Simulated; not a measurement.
# NaAsH₂ (triplet): wB97M-V, B2PLYP over vertical spin and charge gaps, def2-QZVPP

Aim: run NaAsH₂ (triplet) with these functionals over vertical spin and charge gaps, and hold them against the top wave-function level at the same points.

Method: def2-QZVPP, all electrons in the functionals, frozen cores in the correlation of double hybrids and RPA; program: unnamed code, Gaussian basis.

To be run: wB97M-V, B2PLYP, at charge 0, triplet; charge 0, singlet; charge 0, quintet; charge 1, doublet; charge 1, quartet.

10 further runs of the same task are left out: 1 that didn't finish, 9 set aside as unsound or not needed.

## 1. The geometry

The geometry is a PBE0/def2-TZVP stationary point (not a proven minimum). No spin-orbit coupling is included. The filled d shell of As may be among the frozen orbitals whatever the setting's name suggests; the logs give the count.

4 atoms, charge 0, spin multiplicity 3.

Atoms are counted from 1 here; the program's logs count them from 0.

Bond lengths: As1–H3 1.532 Å, As1–H4 1.525 Å. Angles: H3–As1–H4 91.2°.

No dispersion term is added; wB97M-V holds VV10 nonlocal correlation.

The geometry shown and the zero of energy belong to the point charge 0, triplet. The yardstick, RCCSD(T), and other wave-function levels (R restricted, U unrestricted, valence and pair active spaces) come from earlier runs.

## 2. wB97M-V, charge 0, triplet

Input file in.yaml:

```yaml
crystal:
  periodic: [false, false, false]
  atoms:
    - {symbol: As, position_ang: [0.000187, 0.340258, 0.535054]}
    - {symbol: Na, position_ang: [0.000139, 0.305919, -3.281665]}
    - {symbol: H, position_ang: [-0.000420, 0.530336, 2.055219]}
    - {symbol: H, position_ang: [0.000093, -1.176513, 0.691392]}
basis:
  gaussian: {orbitals: "def2-QZVPP.json"}
magnetization: {spin_polarized: true, initial_magnetization: 2}
hamiltonian: {xc: {name: wB97M-V}}
output: {orbitals: {seedname: orbitals}}
```

Launch:

```console
> dft run in.yaml --threads 1 --pin off --events-out ev --progress --plain --max-ram 2393MiB
```

The program printed (excerpt; [...] marks lines left out):

```text
Functional definition: wB97M-V
  name "wB97M-V"
  cite "Mardirossian & Head-Gordon, J. Chem. Phys. 144, 214110 (2016) doi:10.1063/1.4952647"
  cite "Becke, J. Chem. Phys. 107, 8554 (1997) doi:10.1063/1.475007"
  cite "Vydrov & Van Voorhis, J. Chem. Phys. 133, 244103 (2010) doi:10.1063/1.3521275"
  # Of w^i u^j: cxij and so on, Table III.
[...]
  gx(w, u) = 1 - cx + cx01*u + cx10*w
  gss(w, u) = css00 + css04*u^4 + css10*w + css20*w^2 + css43*w^4*u^3
  gos(w, u) = cos00 + cos10*w + (cos20 + cos21*u)*w^2 + (cos60 + cos61*u)*w^6
[...]
      + integral(e_c_pw_mod_opposite_spin*gos(b97_w_opposite, b97_u_opposite)) + vv10(b, c)
994 factors; their error is unknown
228 factors; integrals over basis functions are off by at most 8.3e-5 eV
[...]
mean field -65285.92809501 eV, -2399.2136051002 hartree, gradient 3.2e-5 eV, S^2 2.003285; 0 other end points of the search recorded, 0 dependent functions left out
reference -65285.92815048 eV, -2399.2136071386 hartree; 24, 22 occupied and 183, 185 virtual orbitals, 994 factors
Total energy: -65285.92815048 eV, -2399.2136071386 hartree
```

Wall time 23 s (1 thread of AMD EPYC 7B13, shared host); peak memory 0.73 GiB.

From the report: ⟨S²⟩ of the determinant 2.003 (pure triplet: 2.00).

## 3. wB97M-V, charge 0, singlet

Changes to in.yaml since step 2:

```diff
@@ -9,3 +9,3 @@
   gaussian: {orbitals: "def2-QZVPP.json"}
-magnetization: {spin_polarized: true, initial_magnetization: 2}
+magnetization: {spin_polarized: true, initial_magnetization: 0}
 hamiltonian: {xc: {name: wB97M-V}}
```

Launched as before.

The program printed (excerpt; [...] marks lines left out):

```text
Functional definition: wB97M-V
  name "wB97M-V"
  cite "Mardirossian & Head-Gordon, J. Chem. Phys. 144, 214110 (2016) doi:10.1063/1.4952647"
  cite "Becke, J. Chem. Phys. 107, 8554 (1997) doi:10.1063/1.475007"
  cite "Vydrov & Van Voorhis, J. Chem. Phys. 133, 244103 (2010) doi:10.1063/1.3521275"
  # Of w^i u^j: cxij and so on, Table III.
[...]
  gx(w, u) = 1 - cx + cx01*u + cx10*w
  gss(w, u) = css00 + css04*u^4 + css10*w + css20*w^2 + css43*w^4*u^3
  gos(w, u) = cos00 + cos10*w + (cos20 + cos21*u)*w^2 + (cos60 + cos61*u)*w^6
[...]
      + integral(e_c_pw_mod_opposite_spin*gos(b97_w_opposite, b97_u_opposite)) + vv10(b, c)
994 factors; their error is unknown
228 factors; integrals over basis functions are off by at most 8.3e-5 eV
[...]
mean field -65285.93188107 eV, -2399.2137442354 hartree, gradient 2.0e-6 eV, S^2 0.766126; 5 other end points of the search recorded, 0 dependent functions left out
reference -65285.93193639 eV, -2399.2137462683 hartree; 23, 23 occupied and 184, 184 virtual orbitals, 994 factors
Total energy: -65285.93193639 eV, -2399.2137462683 hartree
```

It took 2.4 min on 1 thread of AMD EPYC 7B13, shared host; peak memory 0.96 GiB.

From the report: ⟨S²⟩ of the determinant 0.766 (pure singlet: 0.00). The determinant is far from a pure spin state, so its energy mixes those of several spin states (harmless only where they are near-degenerate, as at dissociation).

From charge 0, triplet: -0.1 kcal/mol.

## 4. wB97M-V, charge 0, quintet

Changes to in.yaml since step 3:

```diff
@@ -9,3 +9,3 @@
   gaussian: {orbitals: "def2-QZVPP.json"}
-magnetization: {spin_polarized: true, initial_magnetization: 0}
+magnetization: {spin_polarized: true, initial_magnetization: 4}
 hamiltonian: {xc: {name: wB97M-V}}
```

Same command.

The program printed (excerpt; [...] marks lines left out):

```text
Functional definition: wB97M-V
  name "wB97M-V"
  cite "Mardirossian & Head-Gordon, J. Chem. Phys. 144, 214110 (2016) doi:10.1063/1.4952647"
  cite "Becke, J. Chem. Phys. 107, 8554 (1997) doi:10.1063/1.475007"
  cite "Vydrov & Van Voorhis, J. Chem. Phys. 133, 244103 (2010) doi:10.1063/1.3521275"
  # Of w^i u^j: cxij and so on, Table III.
[...]
  gx(w, u) = 1 - cx + cx01*u + cx10*w
  gss(w, u) = css00 + css04*u^4 + css10*w + css20*w^2 + css43*w^4*u^3
  gos(w, u) = cos00 + cos10*w + (cos20 + cos21*u)*w^2 + (cos60 + cos61*u)*w^6
[...]
      + integral(e_c_pw_mod_opposite_spin*gos(b97_w_opposite, b97_u_opposite)) + vv10(b, c)
994 factors; their error is unknown
228 factors; integrals over basis functions are off by at most 8.3e-5 eV
[...]
mean field -65279.80586038 eV, -2398.9886171274 hartree, gradient 2.1e-5 eV, S^2 6.002802; 2 other end points of the search recorded, 0 dependent functions left out
reference -65279.80591068 eV, -2398.9886189759 hartree; 25, 21 occupied and 182, 186 virtual orbitals, 994 factors
Total energy: -65279.80591068 eV, -2398.9886189759 hartree
```

Run time: 63 s. Hardware: 1 thread of AMD EPYC 7B13, shared host; peak memory 0.95 GiB.

From the report: ⟨S²⟩ of the determinant 6.003 (pure quintet: 6.00).

From charge 0, triplet: +141.2 kcal/mol.

## 5. wB97M-V, charge 1, doublet

Changes to in.yaml since step 4:

```diff
@@ -9,3 +9,4 @@
   gaussian: {orbitals: "def2-QZVPP.json"}
-magnetization: {spin_polarized: true, initial_magnetization: 4}
+total_charge: 1
+magnetization: {spin_polarized: true, initial_magnetization: 1}
 hamiltonian: {xc: {name: wB97M-V}}
```

The command is unchanged.

The program printed (excerpt; [...] marks lines left out):

```text
Functional definition: wB97M-V
  name "wB97M-V"
  cite "Mardirossian & Head-Gordon, J. Chem. Phys. 144, 214110 (2016) doi:10.1063/1.4952647"
  cite "Becke, J. Chem. Phys. 107, 8554 (1997) doi:10.1063/1.475007"
  cite "Vydrov & Van Voorhis, J. Chem. Phys. 133, 244103 (2010) doi:10.1063/1.3521275"
  # Of w^i u^j: cxij and so on, Table III.
[...]
  gx(w, u) = 1 - cx + cx01*u + cx10*w
  gss(w, u) = css00 + css04*u^4 + css10*w + css20*w^2 + css43*w^4*u^3
  gos(w, u) = cos00 + cos10*w + (cos20 + cos21*u)*w^2 + (cos60 + cos61*u)*w^6
[...]
      + integral(e_c_pw_mod_opposite_spin*gos(b97_w_opposite, b97_u_opposite)) + vv10(b, c)
994 factors; their error is unknown
228 factors; integrals over basis functions are off by at most 8.3e-5 eV
[...]
mean field -65281.01019711 eV, -2399.0328756859 hartree, gradient 5.3e-5 eV, S^2 0.753357; 0 other end points of the search recorded, 0 dependent functions left out
reference -65281.01024909 eV, -2399.0328775961 hartree; 23, 22 occupied and 184, 185 virtual orbitals, 994 factors
Total energy: -65281.01024909 eV, -2399.0328775961 hartree
```

It took 21 s on 1 thread of AMD EPYC 7B13, shared host; peak memory 0.72 GiB.

From the report: ⟨S²⟩ of the determinant 0.753 (pure doublet: 0.75).

From charge 0, triplet: +113.4 kcal/mol.

## 6. wB97M-V, charge 1, quartet

Changes to in.yaml since step 5:

```diff
@@ -10,3 +10,3 @@
 total_charge: 1
-magnetization: {spin_polarized: true, initial_magnetization: 1}
+magnetization: {spin_polarized: true, initial_magnetization: 3}
 hamiltonian: {xc: {name: wB97M-V}}
```

The command is unchanged.

The program printed (excerpt; [...] marks lines left out):

```text
Functional definition: wB97M-V
  name "wB97M-V"
  cite "Mardirossian & Head-Gordon, J. Chem. Phys. 144, 214110 (2016) doi:10.1063/1.4952647"
  cite "Becke, J. Chem. Phys. 107, 8554 (1997) doi:10.1063/1.475007"
  cite "Vydrov & Van Voorhis, J. Chem. Phys. 133, 244103 (2010) doi:10.1063/1.3521275"
  # Of w^i u^j: cxij and so on, Table III.
[...]
  gx(w, u) = 1 - cx + cx01*u + cx10*w
  gss(w, u) = css00 + css04*u^4 + css10*w + css20*w^2 + css43*w^4*u^3
  gos(w, u) = cos00 + cos10*w + (cos20 + cos21*u)*w^2 + (cos60 + cos61*u)*w^6
[...]
      + integral(e_c_pw_mod_opposite_spin*gos(b97_w_opposite, b97_u_opposite)) + vv10(b, c)
994 factors; their error is unknown
228 factors; integrals over basis functions are off by at most 8.3e-5 eV
[...]
mean field -65275.71624226 eV, -2398.8383264335 hartree, gradient 7.1e-5 eV, S^2 3.752978; 4 other end points of the search recorded, 0 dependent functions left out
reference -65275.71630643 eV, -2398.8383287915 hartree; 24, 21 occupied and 183, 186 virtual orbitals, 994 factors
Total energy: -65275.71630643 eV, -2398.8383287915 hartree
```

Wall time 33 s (1 thread of AMD EPYC 7B13, shared host); peak memory 0.73 GiB.

From the report: ⟨S²⟩ of the determinant 3.753 (pure quartet: 3.75).

From charge 0, triplet: +235.5 kcal/mol.

## 7. B2PLYP, charge 0, triplet

Changes to in.yaml since step 6:

```diff
@@ -9,5 +9,4 @@
   gaussian: {orbitals: "def2-QZVPP.json"}
-total_charge: 1
-magnetization: {spin_polarized: true, initial_magnetization: 3}
-hamiltonian: {xc: {name: wB97M-V}}
-output: {orbitals: {seedname: orbitals}}
+magnetization: {spin_polarized: true, initial_magnetization: 2}
+hamiltonian: {xc: {name: B2PLYP}}
+correlation: {electrons: outside_noble_gas}
```

Same command.

The program printed (excerpt; [...] marks lines left out):

```text
Functional definition: B2PLYP
  name "B2PLYP"
  cite "Grimme, J. Chem. Phys. 124, 034108 (2006) doi:10.1063/1.2148954"
  cite "Becke, Phys. Rev. A 38, 3098 (1988) doi:10.1103/PhysRevA.38.3098"
  cite "Lee, Yang & Parr, Phys. Rev. B 37, 785 (1988) doi:10.1103/PhysRevB.37.785"
[...]
1293 factors; integrals over basis functions are off by at most 1.3e-3 eV
[...]
mean field -65274.36011487 eV, -2398.7884896712 hartree, gradient 6.3e-6 eV, S^2 2.006418; 0 other end points of the search recorded, 0 dependent functions left out
19 core orbitals not correlated: weight in the atoms' cores, before any rotation towards them, 1.000 or more for the frozen orbitals, at most 0.000 for the correlated occupied ones
reference -65274.36027921 eV, -2398.7884957103 hartree; 5, 3 occupied and 183, 185 virtual orbitals, 1293 factors
second order -4.63776481 eV of doubles, -0.00000000 eV of singles
Total energy: -65275.61247571 eV, -2398.8345130829 hartree
```

Wall time 14 s (1 thread of AMD EPYC 7B13, shared host); peak memory 0.54 GiB.

From the report: ⟨S²⟩ of the determinant 2.006 (pure triplet: 2.00).

## 8. B2PLYP, charge 0, singlet

Changes to in.yaml since step 7:

```diff
@@ -9,3 +9,3 @@
   gaussian: {orbitals: "def2-QZVPP.json"}
-magnetization: {spin_polarized: true, initial_magnetization: 2}
+magnetization: {spin_polarized: true, initial_magnetization: 0}
 hamiltonian: {xc: {name: B2PLYP}}
```

Launched as before.

The program printed (excerpt; [...] marks lines left out):

```text
Functional definition: B2PLYP
  name "B2PLYP"
  cite "Grimme, J. Chem. Phys. 124, 034108 (2006) doi:10.1063/1.2148954"
  cite "Becke, Phys. Rev. A 38, 3098 (1988) doi:10.1103/PhysRevA.38.3098"
  cite "Lee, Yang & Parr, Phys. Rev. B 37, 785 (1988) doi:10.1103/PhysRevB.37.785"
[...]
1293 factors; integrals over basis functions are off by at most 1.3e-3 eV
[...]
mean field -65274.35167118 eV, -2398.7881793712 hartree, gradient 3.3e-6 eV, S^2 0.970877; 6 other end points of the search recorded, 0 dependent functions left out
19 core orbitals not correlated: weight in the atoms' cores, before any rotation towards them, 1.000 or more for the frozen orbitals, at most 0.000 for the correlated occupied ones
reference -65274.35183362 eV, -2398.7881853406 hartree; 4, 4 occupied and 184, 184 virtual orbitals, 1293 factors
second order -4.71020357 eV of doubles, -0.00000000 eV of singles
Total energy: -65275.62358858 eV, -2398.8349214735 hartree
```

Wall time 80 s (1 thread of AMD EPYC 7B13, shared host); peak memory 0.69 GiB.

From the report: ⟨S²⟩ of the determinant 0.971 (pure singlet: 0.00). The determinant is far from a pure spin state, so its energy mixes those of several spin states (harmless only where they are near-degenerate, as at dissociation).

From charge 0, triplet: -0.3 kcal/mol.

## 9. B2PLYP, charge 0, quintet

Changes to in.yaml since step 8:

```diff
@@ -9,3 +9,3 @@
   gaussian: {orbitals: "def2-QZVPP.json"}
-magnetization: {spin_polarized: true, initial_magnetization: 0}
+magnetization: {spin_polarized: true, initial_magnetization: 4}
 hamiltonian: {xc: {name: B2PLYP}}
```

The command is unchanged.

The program printed (excerpt; [...] marks lines left out):

```text
Functional definition: B2PLYP
  name "B2PLYP"
  cite "Grimme, J. Chem. Phys. 124, 034108 (2006) doi:10.1063/1.2148954"
  cite "Becke, Phys. Rev. A 38, 3098 (1988) doi:10.1103/PhysRevA.38.3098"
  cite "Lee, Yang & Parr, Phys. Rev. B 37, 785 (1988) doi:10.1103/PhysRevB.37.785"
[...]
1293 factors; integrals over basis functions are off by at most 1.3e-3 eV
[...]
mean field -65268.39686959 eV, -2398.5693444490 hartree, gradient 6.2e-6 eV, S^2 6.006712; 2 other end points of the search recorded, 0 dependent functions left out
19 core orbitals not correlated: weight in the atoms' cores, before any rotation towards them, 1.000 or more for the frozen orbitals, at most 0.000 for the correlated occupied ones
reference -65268.39703239 eV, -2398.5693504319 hartree; 6, 2 occupied and 182, 186 virtual orbitals, 1293 factors
second order -4.04091066 eV of doubles, -0.00000000 eV of singles
Total energy: -65269.48807827 eV, -2398.6094456283 hartree
```

Wall time 28 s (1 thread of AMD EPYC 7B13, shared host); peak memory 0.6 GiB.

From the report: ⟨S²⟩ of the determinant 6.007 (pure quintet: 6.00).

From charge 0, triplet: +141.2 kcal/mol.

## 10. B2PLYP, charge 1, doublet

Changes to in.yaml since step 9:

```diff
@@ -9,3 +9,4 @@
   gaussian: {orbitals: "def2-QZVPP.json"}
-magnetization: {spin_polarized: true, initial_magnetization: 4}
+total_charge: 1
+magnetization: {spin_polarized: true, initial_magnetization: 1}
 hamiltonian: {xc: {name: B2PLYP}}
```

Launched as before.

The program printed (excerpt; [...] marks lines left out):

```text
Functional definition: B2PLYP
  name "B2PLYP"
  cite "Grimme, J. Chem. Phys. 124, 034108 (2006) doi:10.1063/1.2148954"
  cite "Becke, Phys. Rev. A 38, 3098 (1988) doi:10.1103/PhysRevA.38.3098"
  cite "Lee, Yang & Parr, Phys. Rev. B 37, 785 (1988) doi:10.1103/PhysRevB.37.785"
[...]
1293 factors; integrals over basis functions are off by at most 1.3e-3 eV
[...]
mean field -65269.41280402 eV, -2398.6066793509 hartree, gradient 2.0e-6 eV, S^2 0.756925; 0 other end points of the search recorded, 0 dependent functions left out
19 core orbitals not correlated: weight in the atoms' cores, before any rotation towards them, 1.000 or more for the frozen orbitals, at most 0.000 for the correlated occupied ones
reference -65269.41294899 eV, -2398.6066846781 hartree; 4, 3 occupied and 184, 185 virtual orbitals, 1293 factors
second order -4.54423203 eV of doubles, -0.00000000 eV of singles
Total energy: -65270.63989163 eV, -2398.6517739888 hartree
```

Wall time 13 s (1 thread of AMD EPYC 7B13, shared host); peak memory 0.54 GiB.

From the report: ⟨S²⟩ of the determinant 0.757 (pure doublet: 0.75).

From charge 0, triplet: +114.7 kcal/mol.

## 11. B2PLYP, charge 1, quartet

Changes to in.yaml since step 10:

```diff
@@ -10,3 +10,3 @@
 total_charge: 1
-magnetization: {spin_polarized: true, initial_magnetization: 1}
+magnetization: {spin_polarized: true, initial_magnetization: 3}
 hamiltonian: {xc: {name: B2PLYP}}
```

Launched as before.

The program printed (excerpt; [...] marks lines left out):

```text
Functional definition: B2PLYP
  name "B2PLYP"
  cite "Grimme, J. Chem. Phys. 124, 034108 (2006) doi:10.1063/1.2148954"
  cite "Becke, Phys. Rev. A 38, 3098 (1988) doi:10.1103/PhysRevA.38.3098"
  cite "Lee, Yang & Parr, Phys. Rev. B 37, 785 (1988) doi:10.1103/PhysRevB.37.785"
[...]
1293 factors; integrals over basis functions are off by at most 1.3e-3 eV
[...]
mean field -65264.42644370 eV, -2398.4234339889 hartree, gradient 4.4e-6 eV, S^2 3.756882; 2 other end points of the search recorded, 0 dependent functions left out
19 core orbitals not correlated: weight in the atoms' cores, before any rotation towards them, 1.000 or more for the frozen orbitals, at most 0.000 for the correlated occupied ones
reference -65264.42661808 eV, -2398.4234403972 hartree; 5, 2 occupied and 183, 186 virtual orbitals, 1293 factors
second order -3.79324975 eV of doubles, -0.00000000 eV of singles
Total energy: -65265.45079551 eV, -2398.4610782237 hartree
```

Run time: 16 s. Hardware: 1 thread of AMD EPYC 7B13, shared host; peak memory 0.54 GiB.

From the report: ⟨S²⟩ of the determinant 3.757 (pure quartet: 3.75).

From charge 0, triplet: +234.3 kcal/mol.

## 12. Against the wave-function levels

No level is safe as a reference over these points; RCCSD(T) serves as a yardstick only. It comes from earlier runs at the same points. Energies in kcal/mol, counted from charge 0, triplet; blanks weren't run or aren't comparable.

| level | triplet to singlet | triplet to quintet | ionisation to the doublet cation | ionisation to the quartet cation |
| --- | --- | --- | --- | --- |
| RCCSD(T) | -1.6 | 137.8 | 109.4 | 232.1 |
| wB97M-V | -0.1 | 141.2 | 113.4 | 235.5 |
| B2PLYP | -0.3 | 141.2 | 114.7 | 234.3 |

Largest miss and mean time a point (RCCSD(T) took 12 min a point; shared hosts):

| level | largest miss (kcal/mol) | where | time a point |
| --- | --- | --- | --- |
| wB97M-V | +4.0 | ionisation to the doublet cation | 57 s |
| B2PLYP | +5.3 | ionisation to the doublet cation | 30 s |

## 13. Summary of results

```
                                  quantity                                             value
              triplet to singlet, RCCSD(T)                                     -1.6 kcal/mol
              triplet to quintet, RCCSD(T)                                    137.8 kcal/mol
ionisation to the doublet cation, RCCSD(T)                                    109.4 kcal/mol
ionisation to the quartet cation, RCCSD(T)                                    232.1 kcal/mol
                     largest miss, wB97M-V  +4.0 kcal/mol (ionisation to the doublet cation)
                      largest miss, B2PLYP  +5.3 kcal/mol (ionisation to the doublet cation)
```

What this shows: Of the functionals, wB97M-V keep the smallest largest miss at the points compared (at most 4.0 kcal/mol) and B2PLYP strays most (5.3 kcal/mol, at ionisation to the doublet cation). wB97M-V, B2PLYP clearly break the spin symmetry at some points (⟨S²⟩ up to 0.97 above the pure value), so energy there is bought with a mixed spin. Functionals and the yardstick converge differently with the basis, so part of each miss in def2-QZVPP is the basis. The yardstick itself may be off where one determinant is a poor start.
